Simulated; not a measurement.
**Ge: response to strain**

Aim: deform Ge (zz strain of +2 %) and compute stress, forces and field gradients with LAPW, PAW and all-electron datasets made for the crystal.

Computed with an electronic-structure code (DFT PBEsol, scalar-relativistic, unless a step's input says otherwise).

### 1 The starting structure

It takes space group P6_3/mmc (No. 194, hexagonal). The conventional cell has a = 3.998 Å, b = 3.998 Å, c = 6.599 Å, α = 90.00°, β = 90.00°, γ = 120.00°. Ge (site symmetry 3m) has 4 Ge at 2.45 to 2.47 Å as nearest neighbours.

As a file:

```cif
data_structure
_symmetry_space_group_name_H-M 'P 1'
_symmetry_Int_Tables_number 1
_cell_length_a 3.9976
_cell_length_b 3.9976
_cell_length_c 6.5994
_cell_angle_alpha 90.000
_cell_angle_beta 90.000
_cell_angle_gamma 120.000
_cell_volume 91.33
loop_
_atom_site_label
_atom_site_type_symbol
_atom_site_fract_x
_atom_site_fract_y
_atom_site_fract_z
_atom_site_occupancy
Ge1 Ge 0.66667 0.33333 0.06290 1
Ge2 Ge 0.33333 0.66667 0.56290 1
Ge3 Ge 0.66667 0.33333 0.43710 1
Ge4 Ge 0.33333 0.66667 0.93710 1
```

Atoms are numbered in the order of the input: Ge1, Ge2, Ge3, Ge4.

### 2 The deformed structure

Space group P6_3/mmc before, P6_3/mmc after.

### 3 Full-potential LAPW

input.yaml

```yaml
crystal:
  lattice:
    - [3.9975858431, 0.0, 0.0]
    - [-1.9987929216, 3.462010894, 0.0]
    - [0.0, 0.0, 6.731365509]
  atoms:
    - { symbol: Ge, position: [0.6666666667, 0.3333333333, 0.06290125] }
    - { symbol: Ge, position: [0.3333333333, 0.6666666667, 0.56290125] }
    - { symbol: Ge, position: [0.6666666667, 0.3333333333, 0.43709875] }
    - { symbol: Ge, position: [0.3333333333, 0.6666666667, 0.93709875] }
kpoints:
  mp_grid: { grid: [11, 11, 6] }
  band_path:
    path:
      - [0.0, 0.0, 0.0]
      - [0.5, 0.0, 0.0]
      - [0.3333333333, 0.3333333333, 0.0]
      - [0.0, 0.0, 0.0]
      - [0.0, 0.0, 0.5]
      - [0.5, 0.0, 0.5]
      - [0.3333333333, 0.3333333333, 0.5]
      - [0.0, 0.0, 0.5]
      - [0.5, 0.0, 0.5]
    npoints: 5
scf:
  occupations: { method: fermi_dirac, width: 0.05 }
hamiltonian:
  xc: pbesol
  pseudopotentials: { kind: all_electron, lapw: { basis_error: 0.001 } }
output:
  forces: true
  stress: true
  eigenvalues: true
```

Started as:

```sh
> dft run input.yaml --threads 1 --pin off --max-ram 6144MiB --backend cpu --events-out ev --progress --plain --runs-dir out
```

What it wrote, shortened:

```text
LAPW: plane waves up to 9.075 Å⁻¹, error target 1.0e-3 eV per atom; small_component_spin mean_spin; Ge in spheres of 1.229 Å, 22 of its electrons in bands, Dirac shells []
[...]
Pseudopotentials: kind: all_electron
Pseudopotential: Ge, LAPW, valence charge 22, Koelling and Harmon's equation, gaussian nucleus
Functional definition: PBEsol
[...]
Crystal: 4 atoms, lattice volume = 93.160 Å³
Basis set: ecut = 313.7714986167226 eV, 1153 PW (Γ), exchange–correlation at level 2
Bands: 53, of which v1, the nominal top of the filled ones, is band 44 counted from 1 (43 counted from 0)
Symmetry: 24 space group operations
Space group: P63/mmc (ITA 194), of the structure as read, at distance tolerance 4.5e-5 Å
k-points: 64 of 726
[...]
SCF iter   1: F=—  HF=-228299.493176 eV  |F-HF|=—  |Δ(HF+E_count)|=         —  Δρ=2.78e-2  dr2=7.86e-1  ethr=8.89e-4  ⟨swp⟩=2.1  Hψ=20812  notcnv=0
[...]
the basis was enlarged: its passes take 278.6 KiB over the memory plan, 1 of 1 planned eigensolver slots
[...]
SCF iter  10: F=-228299.271265 eV  HF=-228299.271265 eV  |F-HF|=4.43e-8  |Δ(HF+E_count)|=   1.45e-7  Δρ=4.95e-6  dr2=3.23e-8  ethr=2.24e-10  ⟨swp⟩=3.0  Hψ=9996  notcnv=0
[...]
NSCF: frozen V_eff on 41 k-points
SCF converged after 10 iterations
Free energy (F): -228299.271265 eV
[...]
E sigma→0 (E₀):  -228299.270539 eV
Entropy (-TS):   -0.001452 eV (-0.363 meV/atom)
Fermi energy:    9.525491 eV
[...]
--- Forces (eV/Å), atoms counted from 1 ---
  atom   1  Ge     0.00000000    -0.00000000     0.15136751
  atom   2  Ge    -0.00000000     0.00000000     0.15136751
  atom   3  Ge     0.00000000    -0.00000000    -0.15136751
  atom   4  Ge    -0.00000000     0.00000000    -0.15136751
[...]
--- Stress (GPa, compression-positive) ---
       -0.215123      -0.000000       0.000000
       -0.000000      -0.215123       0.000000
        0.000000       0.000000      -3.441185
  P = ⅓ Tr σ = -1.2905 GPa (-12.905 kbar)
--- Band table (eV; the first three rows and the last of 64) ---
[...]
```

It took 80 s on 1 thread of Intel Xeon Platinum 8375C at 2.90GHz (Ice Lake), shared host; peak memory 0.7 GiB.

Read from it: pressure -1.29 GPa; no gap; largest force 0.151 eV/Å.

### 4 PAW with frozen cores

input.yaml

```yaml
crystal:
  lattice:
    - [3.9975858431, 0.0, 0.0]
    - [-1.9987929216, 3.462010894, 0.0]
    - [0.0, 0.0, 6.731365509]
  atoms:
    - { symbol: Ge, position: [0.6666666667, 0.3333333333, 0.06290125] }
    - { symbol: Ge, position: [0.3333333333, 0.6666666667, 0.56290125] }
    - { symbol: Ge, position: [0.6666666667, 0.3333333333, 0.43709875] }
    - { symbol: Ge, position: [0.3333333333, 0.6666666667, 0.93709875] }
kpoints:
  mp_grid: { grid: [11, 11, 6] }
scf:
  occupations: { method: fermi_dirac, width: 0.05 }
hamiltonian:
  xc: pbesol
  pseudopotentials: { kind: paw }
output:
  forces: true
  stress: true
  eigenvalues: true
  efg: { contact_densities: true }
```

Started as:

```sh
> dft run input.yaml --threads 1 --pin off --max-ram 6144MiB --backend cpu --events-out ev --progress --plain --runs-dir out
```

What it wrote:

```text
Engine: dft
Pseudopotentials: kind: paw
Pseudopotential: Ge, paw, valence charge 14, recommended cutoff 420 eV (normal)
[... 1 set-up line as earlier in the session ...]
  exchange = pbesol_x
  correlation = pbesol_c
Crystal: 4 atoms, lattice volume = 93.160 Å³
Basis set: ecut = 420 eV, 1847 PW (Γ), exchange–correlation on 54×54×90 points (8 copies of the dense FFT grid, shifted against one another)
Bands: 34, of which v1, the nominal top of the filled ones, is band 28 counted from 1 (27 counted from 0)
[... 2 set-up lines as earlier in the session ...]
k-points: 64 of 726
Non-local potential: Ge, projectors of the file, l = 0: 2, l = 1: 2, l = 2: 3, l = 3: 1
PAW form: soft (Blöchl's): semilocal exchange-correlation on the pseudo side does not see the compensation charge
PAW frozen core: Ge, regenerated for the run's functional, and the local potential with it (the file was generated under x = pbe(κ = 0.804, μ = 0.2195149727645171), c = pbe(β = 0.06672455060314922))
PAW one-centre angular grid: Ge, 590 points (default); XC on 64 Gauss nodes
Initial density: superposition of atomic densities (neutral atoms: chi_scale 0, normalization atom), corrected by the library's trained network
Initial wavefunctions: pseudopotential atomic-orbital guess
Functional: x = pbesol(κ = 0.804, μ = 0.12345679012345678), c = pbesol(β = 0.046)
SCF iter   1: F=—  HF=-17013.905686 eV  |F-HF|=—  |Δ(HF+E_count)|=         —  Δρ=2.34e-3  dr2=6.43e-3  ethr=1.77e-3  ⟨swp⟩=6.1  Hψ=8385  notcnv=0
preconditioner: auto → Kerker (q_TF=auto, 2.506 Å⁻¹)  [metal: Δε(μ)=0.083 eV  Ē_g=22.403 eV  σ=0.050 eV  W_gap=0.39  n_scr=22 (ndim 8)  ℏωp=28.8 eV  f_vac=0.076  D(μ)=0.16/eV (n_scr^D=0)]
SCF iter   2: F=—  HF=-17013.902395 eV  |F-HF|=—  |Δ(HF+E_count)|=   3.29e-3  Δρ=1.69e-3  dr2=3.54e-3  ethr=1.15e-5  ⟨swp⟩=1.0  Hψ=2704  notcnv=0
SCF iter   3: F=—  HF=-17013.902415 eV  |F-HF|=—  |Δ(HF+E_count)|=   1.98e-5  Δρ=9.85e-4  dr2=4.43e-4  ethr=6.32e-6  ⟨swp⟩=2.0  Hψ=3914  notcnv=0
SCF iter   4: F=—  HF=-17013.901919 eV  |F-HF|=—  |Δ(HF+E_count)|=   4.96e-4  Δρ=3.09e-4  dr2=1.48e-4  ethr=7.91e-7  ⟨swp⟩=2.0  Hψ=3859  notcnv=0
SCF iter   5: F=—  HF=-17013.901969 eV  |F-HF|=—  |Δ(HF+E_count)|=   5.03e-5  Δρ=1.97e-4  dr2=3.01e-5  ethr=2.65e-7  ⟨swp⟩=3.0  Hψ=3943  notcnv=0
SCF iter   6: F=—  HF=-17013.901915 eV  |F-HF|=—  |Δ(HF+E_count)|=   5.37e-5  Δρ=3.02e-5  dr2=1.58e-6  ethr=5.38e-8  ⟨swp⟩=2.0  Hψ=3918  notcnv=0
SCF iter   7: F=—  HF=-17013.901917 eV  |F-HF|=—  |Δ(HF+E_count)|=   2.22e-6  Δρ=2.31e-5  dr2=3.11e-7  ethr=2.82e-9  ⟨swp⟩=2.0  Hψ=3918  notcnv=0
SCF iter   8: F=-17013.901917 eV  HF=-17013.901917 eV  |F-HF|=1.83e-8  |Δ(HF+E_count)|=   1.06e-7  Δρ=4.75e-6  dr2=1.44e-8  ethr=1.79e-10  ⟨swp⟩=6.4  Hψ=8981  notcnv=0
SCF 1 converged in 8 iterations: F = -17013.901917 eV  dr2 = 1.44e-8
SCF converged after 8 iterations
Free energy (F): -17013.901917 eV
Harris-Foulkes:  -17013.901917 eV  (|F-HF|=1.83e-8)
Internal energy: -17013.900449 eV  (E = F + TS)
E sigma→0 (E₀):  -17013.901183 eV
Entropy (-TS):   -0.001468 eV (-0.367 meV/atom)
Fermi energy:    8.151467 eV
--- Per-component energies (eV) ---
  E_band       = -623.235862
  E_kinetic    = 444.939159
  E_local      = -9983.669613  (includes V_loc(G=0)·N_el)
  E_nonlocal   = 1680.107317
  E_hartree    = 4373.130850
  E_xc         = -299.197194
  E_vxc        = -258.043598  (∫ρ·V_xc dr)
  E_paw        = -7916.286777  (= ΣΔE_a)
  E_vpaw       = -1252.843191  (= ΣTr[D̂ρ^β])
  E_aug_tail   = 0.001333  (compensation charges beyond the density's cutoff)
  E_ewald      = -5316.597269
  E_core_change = 3.671745  (= ΣΔE_core)
  E_smearing   = -0.001468  (= −TS)
  E_closure    = 0.000000  (closes the sum)
  Σ components = -17013.901917   (vs F -17013.901917, Δ=0.00e0)
--- Forces (eV/Å), atoms counted from 1 ---
  atom   1  Ge    -0.00000000     0.00000000     0.15182954
  atom   2  Ge     0.00000000    -0.00000000     0.15182954
  atom   3  Ge    -0.00000000     0.00000000    -0.15182954
  atom   4  Ge     0.00000000    -0.00000000    -0.15182954
  max |Σ_I F_I| component: 4.63e-17 eV/Å
--- Stress (GPa, compression-positive) ---
       -0.213607      -0.000000       0.000000
       -0.000000      -0.213607       0.000000
        0.000000       0.000000      -3.443485
  P = ⅓ Tr σ = -1.2902 GPa (-12.902 kbar)
--- PAW observables at the nuclei: V_zz in 10²¹ V/m², potentials from the cell's mean, atoms counted from 1 ---
  atom   1  Ge V_zz =    +2.015730   η = 0.0000   by run symmetry: allowed
            electrostatic potential = -4320.961674 V   contact ρ = 209849.898882 e/Å³
  atom   2  Ge V_zz =    +2.015730   η = 0.0000   by run symmetry: allowed
            electrostatic potential = -4320.961674 V   contact ρ = 209849.898882 e/Å³
  atom   3  Ge V_zz =    +2.015730   η = 0.0000   by run symmetry: allowed
            electrostatic potential = -4320.961674 V   contact ρ = 209849.898882 e/Å³
  atom   4  Ge V_zz =    +2.015730   η = 0.0000   by run symmetry: allowed
            electrostatic potential = -4320.961674 V   contact ρ = 209849.898882 e/Å³
--- Band table (eV; the first three rows and the last of 64) ---
  k-point 0: bands = ["-16.7445", "-16.7445", "-16.7118", "-16.7118", "-16.6912", "-16.6832", "-16.6790", "-16.6790", "-16.6353", "-16.6353", "-16.5067", "-16.5061", "-16.5061", "-16.4970", "-16.4723", "-16.4723", "-16.4637", "-16.4637", "-16.4322", "-16.4322", "-4.5250", "-2.6551", "0.6401", "6.7714", "6.7714", "7.8247", "7.9469", "8.1060", "8.2357", "8.2357", "10.4705", "10.4705", "10.6692", "12.6050"]
  k-point 1: bands = ["-16.7428", "-16.7428", "-16.7152", "-16.7152", "-16.6904", "-16.6835", "-16.6753", "-16.6753", "-16.6382", "-16.6382", "-16.5063", "-16.5039", "-16.5039", "-16.4979", "-16.4763", "-16.4763", "-16.4595", "-16.4595", "-16.4337", "-16.4337", "-4.4464", "-2.8863", "1.0349", "6.2995", "6.8401", "6.8401", "8.0789", "8.0789", "8.1890", "9.1643", "10.6328", "10.6328", "10.7577", "12.4281"]
  k-point 2: bands = ["-16.7380", "-16.7380", "-16.7226", "-16.7226", "-16.6884", "-16.6843", "-16.6666", "-16.6666", "-16.6459", "-16.6459", "-16.5051", "-16.5003", "-16.4981", "-16.4981", "-16.4831", "-16.4831", "-16.4523", "-16.4523", "-16.4382", "-16.4382", "-4.2139", "-3.3649", "2.0005", "4.7330", "7.0403", "7.0403", "7.7282", "7.7282", "8.4328", "9.2382", "11.0194", "11.0194", "11.8431", "12.0048"]
  k-point 63: bands = ["-16.7586", "-16.7586", "-16.7279", "-16.7279", "-16.6728", "-16.6728", "-16.6079", "-16.6079", "-16.5924", "-16.5924", "-16.5614", "-16.5614", "-16.5398", "-16.5398", "-16.5083", "-16.5083", "-16.4434", "-16.4434", "-16.4091", "-16.4091", "-1.4972", "-1.4972", "0.0520", "0.0520", "3.9774", "3.9774", "6.0630", "6.0630", "9.2029", "9.2029", "12.1367", "12.1367", "13.2892", "13.2892"]
```

It took 8.8 s on 1 thread of Intel Xeon Platinum 8375C at 2.90GHz (Ice Lake), shared host; peak memory 0.49 GiB.

In short: pressure -1.29 GPa; largest force 0.152 eV/Å; Vzz Ge1 2.02 (η = 0.00) (10²¹ V/m²).

### 5 Datasets made for this crystal

Changes to input.yaml since step 4:

```diff
@@ -16,3 +16,3 @@
   xc: pbesol
-  pseudopotentials: { kind: paw }
+  pseudopotentials: { kind: all_electron, datasets: crystal }
 output:
```

Started as:

```sh
> dft run input.yaml --threads 1 --pin off --max-ram 6144MiB --backend cpu --events-out ev --progress --plain --runs-dir out
```

What it wrote:

```text
hamiltonian.pseudopotentials.datasets: crystal makes datasets for this crystal and solves the spheres of its atoms anew in each pass: cutoff 140.0 eV, the density's 840.0 eV; for an error of 0.50 meV an atom under PBE, 2.0 meV for the cell; an energy difference from a run of another recipe may be off by several times the error for the cell, under r2SCAN by more, where some 0.1 meV an atom stays at smaller errors; Ge in spheres of 1.228 Å, 4 of its electrons in bands, 10 on its site; only band paths and densities of states list, in semicore columns, the levels of the semicore shells that are solved separately: 3d of Ge
band count auto-derived: 14 (N_el = 16.0; filled up to band 8; 12 by the electrons, moments and atoms)
[... 2 set-up lines as earlier in the session ...]
Pseudopotential: Ge, paw, valence charge 14, recommended cutoff 140 eV (normal), Koelling and Harmon's equation, gaussian nucleus
[... 3 set-up lines as earlier in the session ...]
Crystal: 4 atoms, lattice volume = 93.160 Å³
Basis set: ecut = 140 eV, 337 PW (Γ), exchange–correlation on 40×40×64 points (8 copies of the dense FFT grid, shifted against one another)
Bands: 14, of which v1, the nominal top of the filled ones, is band 8 counted from 1 (7 counted from 0)
[... 2 set-up lines as earlier in the session ...]
k-points: 64 of 726
Non-local potential: Ge, projectors of the file, l = 0: 1, l = 1: 1
[... 1 set-up line as earlier in the session ...]
PAW one-centre angular grid: Ge, 110 points (default); XC on its mesh's 1873 points in the sphere
Initial density: superposition of atomic densities (neutral atoms: chi_scale 0, normalization atom)
[... 2 set-up lines as earlier in the session ...]
iter 1 solved again at ethr=6.54e-3 eV; its pass at ethr=1.00e-1 eV (dr2=1.05e0 eV) is discarded
SCF iter   1: F=—  HF=-228299.442173 eV  |F-HF|=—  |Δ(HF+E_count)|=         —  Δρ=3.20e-2  dr2=8.99e-1  ethr=6.54e-3  ⟨swp⟩=3.2  Hψ=6182  notcnv=0
preconditioner: auto → Kerker (q_TF=auto, 2.034 Å⁻¹)  [metal: Δε(μ)=0.050 eV  Ē_g=8.908 eV  σ=0.050 eV  W_gap=0.24  n_scr=10 (ndim 8)  ℏωp=15.4 eV  f_vac=0.000  D(μ)=0.10/eV (n_scr^D=0)]
SCF iter   2: F=—  HF=-228299.355396 eV  |F-HF|=—  |Δ(HF+E_count)|=   8.68e-2  Δρ=1.95e-2  dr2=3.73e-1  ethr=5.62e-3  ⟨swp⟩=2.0  Hψ=1793  notcnv=0
iter 3 solved again at ethr=1.26e-4 eV; its pass at ethr=2.33e-3 eV (dr2=2.01e-2 eV) is discarded
SCF iter   3: F=—  HF=-228299.269909 eV  |F-HF|=—  |Δ(HF+E_count)|=   8.55e-2  Δρ=3.48e-3  dr2=2.03e-2  ethr=1.26e-4  ⟨swp⟩=2.4  Hψ=4002  notcnv=0  defer=19
SCF iter   4: F=—  HF=-228299.270727 eV  |F-HF|=—  |Δ(HF+E_count)|=   8.17e-4  Δρ=1.81e-3  dr2=6.27e-3  ethr=1.26e-4  ⟨swp⟩=2.0  Hψ=1468  notcnv=0  defer=4
SCF iter   5: F=—  HF=-228299.272647 eV  |F-HF|=—  |Δ(HF+E_count)|=   1.92e-3  Δρ=3.84e-4  dr2=2.35e-4  ethr=3.92e-5  ⟨swp⟩=2.1  Hψ=2374  notcnv=0  defer=2
SCF iter   6: F=—  HF=-228299.272910 eV  |F-HF|=—  |Δ(HF+E_count)|=   2.62e-4  Δρ=1.02e-4  dr2=1.02e-5  ethr=1.47e-6  ⟨swp⟩=3.1  Hψ=1707  notcnv=0
SCF iter   7: F=—  HF=-228299.272925 eV  |F-HF|=—  |Δ(HF+E_count)|=   1.52e-5  Δρ=2.66e-5  dr2=1.08e-6  ethr=6.36e-8  ⟨swp⟩=3.0  Hψ=1757  notcnv=0
SCF iter   8: F=—  HF=-228299.272926 eV  |F-HF|=—  |Δ(HF+E_count)|=   1.06e-6  Δρ=7.05e-6  dr2=7.62e-8  ethr=6.74e-9  ⟨swp⟩=3.0  Hψ=1642  notcnv=0
SCF iter   9: F=-228299.272926 eV  HF=-228299.272926 eV  |F-HF|=4.95e-10  |Δ(HF+E_count)|=   2.42e-9  Δρ=1.86e-6  dr2=4.75e-9  ethr=4.76e-10  ⟨swp⟩=3.0  Hψ=1673  notcnv=0
SCF 1 converged in 9 iterations: F = -228299.272885 eV  dr2 = 4.75e-9
  Residual-converged pass: ⟨swp⟩=3.2  Hψ=1690  notcnv=0  max |occ|·‖R‖ = 6.6e-6 eV (tolerance 6.7e-6 eV)  dr2=4.79e-9  dr2_onsite=4.84e-9  max |Δocc| = 5.6e-9
SCF converged after 9 iterations
Free energy (F): -228299.272885 eV
Harris-Foulkes:  -228299.272885 eV  (|F-HF|=4.95e-10)
Internal energy: -228299.271433 eV  (E = F + TS)
E sigma→0 (E₀):  -228299.272159 eV
Entropy (-TS):   -0.001452 eV (-0.363 meV/atom)
Past the cutoff: the bands carry plane waves up to 1.75 times it, of which those up to 1.5 times it add -0.000406 eV an atom, each by itself; the spheres take 0.000197 eV an atom off the energy for waves past 1.75 times it
By the cutoff:   a pressure is off by up to 0.006 GPa (1.2 times the spheres' own share and the shells' term, over an atom's volume, and 0.004 GPa: a bound that held against runs at twice the plane waves)
Past the cutoffs: a stress includes 0.0025 GPa for waves and charges beyond them, in addition to the slope of what the spheres take
In the spheres:  the bands' charges fall short by 1.1e-6 e at most (sound up to 1e-3), those of shells solved beside the bands by 3.8e-7 e (sound up to 5e-4)
Fermi energy:    9.525429 eV
--- Per-component energies (eV) ---
  The terms above E_closure are by the made datasets' own strengths, without shells solved beside the bands.
--- Forces (eV/Å), atoms counted from 1 ---
  atom   1  Ge     0.00000000     0.00000000     0.15141766
  atom   2  Ge     0.00000000    -0.00000000     0.15141766
  atom   3  Ge    -0.00000000     0.00000000    -0.15141766
  atom   4  Ge     0.00000000    -0.00000000    -0.15141766
  max |Σ_I F_I| component: 4.63e-17 eV/Å
--- Stress (GPa, compression-positive) ---
       -0.217836      -0.000000       0.000000
       -0.000000      -0.217836       0.000000
        0.000000       0.000000      -3.443770
  P = ⅓ Tr σ = -1.2931 GPa (-12.931 kbar)
  It holds what live shells' own plane waves past their cutoff add
--- PAW observables at the nuclei: V_zz in 10²¹ V/m², potentials from the cell's mean, atoms counted from 1 ---
  atom   1  Ge V_zz =    +2.004549   η = 0.0000   by run symmetry: allowed
            electrostatic potential = -4319.299974 V   contact ρ = 209917.956390 e/Å³
  atom   2  Ge V_zz =    +2.004549   η = 0.0000   by run symmetry: allowed
            electrostatic potential = -4319.299974 V   contact ρ = 209917.956390 e/Å³
  atom   3  Ge V_zz =    +2.004549   η = 0.0000   by run symmetry: allowed
            electrostatic potential = -4319.299974 V   contact ρ = 209917.956390 e/Å³
  atom   4  Ge V_zz =    +2.004549   η = 0.0000   by run symmetry: allowed
            electrostatic potential = -4319.299974 V   contact ρ = 209917.956390 e/Å³
--- Band table (eV; the first three rows and the last of 64) ---
  k-point 0: bands = ["-3.1514", "-1.2817", "2.0140", "8.1443", "8.1443", "9.2033", "9.3197", "9.4820", "9.6081", "9.6081", "11.8450", "11.8450"]
  k-point 1: bands = ["-3.0727", "-1.5129", "2.4088", "7.6745", "8.2131", "8.2131", "9.4515", "9.4515", "9.5649", "10.5411", "12.0073", "12.0073"]
  k-point 2: bands = ["-2.8403", "-1.9914", "3.3745", "6.1075", "8.4132", "8.4132", "9.1009", "9.1009", "9.8089", "10.6148", "12.3938", "12.3938"]
  k-point 63: bands = ["-0.1236", "-0.1236", "1.4255", "1.4255", "5.3507", "5.3507", "7.4364", "7.4364", "10.5782", "10.5782", "13.5105", "13.5105"]
```

Wall time 9.2 s (1 thread of Intel Xeon Platinum 8375C at 2.90GHz (Ice Lake), shared host); peak memory 0.54 GiB.

Result: pressure -1.29 GPa; largest force 0.151 eV/Å; Vzz Ge1 2.00 (η = 0.00) (10²¹ V/m²).

### 6 Stress and forces compared

Stress (GPa, compression positive):

```csv
method,xx,yy,zz,yz,xz,xy
LAPW,-0.22,-0.22,-3.44,0.00,0.00,0.00
PAW,-0.21,-0.21,-3.44,0.00,0.00,0.00
crystal datasets,-0.22,-0.22,-3.44,0.00,0.00,0.00
```

Forces (eV/Å):

```csv
atom,LAPW x,LAPW y,LAPW z,PAW x,PAW y,PAW z,crystal datasets x,crystal datasets y,crystal datasets z
Ge1,0.000,0.000,0.151,0.000,0.000,0.152,0.000,0.000,0.151
Ge2,0.000,0.000,0.151,0.000,0.000,0.152,0.000,0.000,0.151
Ge3,0.000,0.000,-0.151,0.000,0.000,-0.152,0.000,0.000,-0.151
Ge4,0.000,0.000,-0.151,0.000,0.000,-0.152,0.000,0.000,-0.151
```

| method | pressure (GPa) | largest force (eV/Å) | Vzz Ge1 (10²¹ V/m²) | SCF cycles, all passes |
| --- | --- | --- | --- | --- |
| LAPW | -1.29 | 0.151 | – | 10 |
| PAW | -1.29 | 0.152 | 2.02 | 8 |
| crystal datasets | -1.29 | 0.151 | 2.00 | 9 |

### 7 What came out

| quantity | value |
| --- | --- |
| pressure | LAPW -1.29, PAW -1.29, crystal datasets -1.29 GPa |
| largest shear or deviatoric stress (LAPW) | 2.15 GPa |

In words: The largest part of the stress beyond the pressure is 2.15 GPa in size, in the zz component; the atoms are carried along and not relaxed. No run of the undeformed cell stands beside it, so the pressure holds what the given cell had before the change. PAW: stress within 0.01 GPa of LAPW, forces within 1 meV/Å. Crystal datasets: stress within 0.01 GPa of LAPW, forces within 1 meV/Å.
